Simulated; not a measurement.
# Ionisation of C⁺: one atom, several choices of exchange strength α

Aim: the ionisation energy of C⁺ ([He] 2s2 2p1) to C²⁺ ([He] 2s2) for each choice of exchange strength α, and which comes nearest the tabulated value.

The numbers are computed with a radial shooting solver on a logarithmic mesh, Libxc functionals (scalar-relativistic Kohn-Sham, spin-unpolarised, spherical densities, finite nucleus), except any that are marked as measured or tabulated.

## Step 1: The atom as given

- element: carbon (Z = 6)
- charge: +1
- electrons: 5
- configuration: [He] 2s2 2p1
- ion: C²⁺, [He] 2s2
- choices: α = 0.602; α = 0.667; α = 0.711; α = 0.749; α = 0.756; α = 0.772; α = 0.808; α = 0.92

The outer shells:

C⁺
```
[He] core
2s [↑↓]
2p [↑ ][  ][  ]
```

C²⁺
```
[He] core
2s [↑↓]
```

## Step 2: α = 0.602: C⁺

The run's settings:

```text
Z 6
configuration [He] 2s2 2p1
relativity scalar-relativistic
functional xalpha 0.602
spin unpolarised
nucleus finite rms 2.4702 fm
c 137.035999084
```

## Step 3: α = 0.602: C²⁺

Changes since step 2:

```diff
@@ -1,3 +1,3 @@
 Z 6
-configuration [He] 2s2 2p1
+configuration [He] 2s2
 relativity scalar-relativistic
```

## Step 4: α = 0.667: C⁺

The run's settings:

```text
Z 6
configuration [He] 2s2 2p1
relativity scalar-relativistic
functional xalpha 0.667
spin unpolarised
nucleus finite rms 2.4702 fm
c 137.035999084
```

## Step 5: α = 0.667: C²⁺

Changes since step 4:

```diff
@@ -1,3 +1,3 @@
 Z 6
-configuration [He] 2s2 2p1
+configuration [He] 2s2
 relativity scalar-relativistic
```

## Step 6: α = 0.711: C⁺

The run's settings:

```text
Z 6
configuration [He] 2s2 2p1
relativity scalar-relativistic
functional xalpha 0.711
spin unpolarised
nucleus finite rms 2.4702 fm
c 137.035999084
```

## Step 7: α = 0.711: C²⁺

Changes since step 6:

```diff
@@ -1,3 +1,3 @@
 Z 6
-configuration [He] 2s2 2p1
+configuration [He] 2s2
 relativity scalar-relativistic
```

## Step 8: α = 0.749: C⁺

The run's settings:

```text
Z 6
configuration [He] 2s2 2p1
relativity scalar-relativistic
functional xalpha 0.749
spin unpolarised
nucleus finite rms 2.4702 fm
c 137.035999084
```

## Step 9: α = 0.749: C²⁺

Changes since step 8:

```diff
@@ -1,3 +1,3 @@
 Z 6
-configuration [He] 2s2 2p1
+configuration [He] 2s2
 relativity scalar-relativistic
```

## Step 10: α = 0.756: C⁺

The run's settings:

```text
Z 6
configuration [He] 2s2 2p1
relativity scalar-relativistic
functional xalpha 0.756
spin unpolarised
nucleus finite rms 2.4702 fm
c 137.035999084
```

## Step 11: α = 0.756: C²⁺

Changes since step 10:

```diff
@@ -1,3 +1,3 @@
 Z 6
-configuration [He] 2s2 2p1
+configuration [He] 2s2
 relativity scalar-relativistic
```

## Step 12: α = 0.772: C⁺

The run's settings:

```text
Z 6
configuration [He] 2s2 2p1
relativity scalar-relativistic
functional xalpha 0.772
spin unpolarised
nucleus finite rms 2.4702 fm
c 137.035999084
```

## Step 13: α = 0.772: C²⁺

Changes since step 12:

```diff
@@ -1,3 +1,3 @@
 Z 6
-configuration [He] 2s2 2p1
+configuration [He] 2s2
 relativity scalar-relativistic
```

## Step 14: α = 0.808: C⁺

The run's settings:

```text
Z 6
configuration [He] 2s2 2p1
relativity scalar-relativistic
functional xalpha 0.808
spin unpolarised
nucleus finite rms 2.4702 fm
c 137.035999084
```

## Step 15: α = 0.808: C²⁺

Changes since step 14:

```diff
@@ -1,3 +1,3 @@
 Z 6
-configuration [He] 2s2 2p1
+configuration [He] 2s2
 relativity scalar-relativistic
```

## Step 16: α = 0.92: C⁺

The run's settings:

```text
Z 6
configuration [He] 2s2 2p1
relativity scalar-relativistic
functional xalpha 0.92
spin unpolarised
nucleus finite rms 2.4702 fm
c 137.035999084
```

## Step 17: α = 0.92: C²⁺

Changes since step 16:

```diff
@@ -1,3 +1,3 @@
 Z 6
-configuration [He] 2s2 2p1
+configuration [He] 2s2
 relativity scalar-relativistic
```

**Question.** What will these runs give? Wanted: for each run, exchange strength α; E(C⁺); Δ-SCF; −ε(HOMO); <r> HOMO; error.

As calculated:

| exchange strength α | E(C⁺) (hartree) | Δ-SCF (eV) | −ε(HOMO) (eV) | <r> HOMO (bohr) | error (eV) |
| --- | --- | --- | --- | --- | --- |
| α = 0.602 | -36.31850 | 21.955 | 14.962 | 1.549 | -2.43 |
| α = 0.667 | -36.71392 | 22.858 | 15.781 | 1.521 | -1.52 |
| α = 0.711 | -36.98321 | 23.480 | 16.348 | 1.502 | -0.90 |
| α = 0.749 | -37.21683 | 24.023 | 16.845 | 1.487 | -0.36 |
| α = 0.756 | -37.25997 | 24.124 | 16.937 | 1.484 | -0.26 |
| α = 0.772 | -37.35871 | 24.355 | 17.149 | 1.478 | -0.03 |
| α = 0.808 | -37.58149 | 24.879 | 17.630 | 1.464 | +0.50 |
| α = 0.92 | -38.28019 | 26.545 | 19.168 | 1.422 | +2.16 |

What this shows: The NIST Atomic Spectra Database lists 24.383 eV (measured). The smallest miss is that of α = 0.772 (-0.03 eV), the largest that of α = 0.602 (-2.43 eV). The ionisation energies span 4.59 eV, the total energies of C⁺ 53.4 eV: most of the change in the total cancels in the difference. α = 2/3 is LDA exchange; there is no correlation term. The tabulated value is met near α = 0.77. Spin polarisation and multiplet splitting are left out, so open shells lie too high by an amount that depends on their filling.

**Sources of the measured values.**

From NIST Atomic Spectra Database: ionisation energy of C⁺ 24.3831 eV.

Timing: 16 timed runs behind this took 0.03 to 0.04 s of wall time each (median 0.04 s), on one thread (processor not recorded).
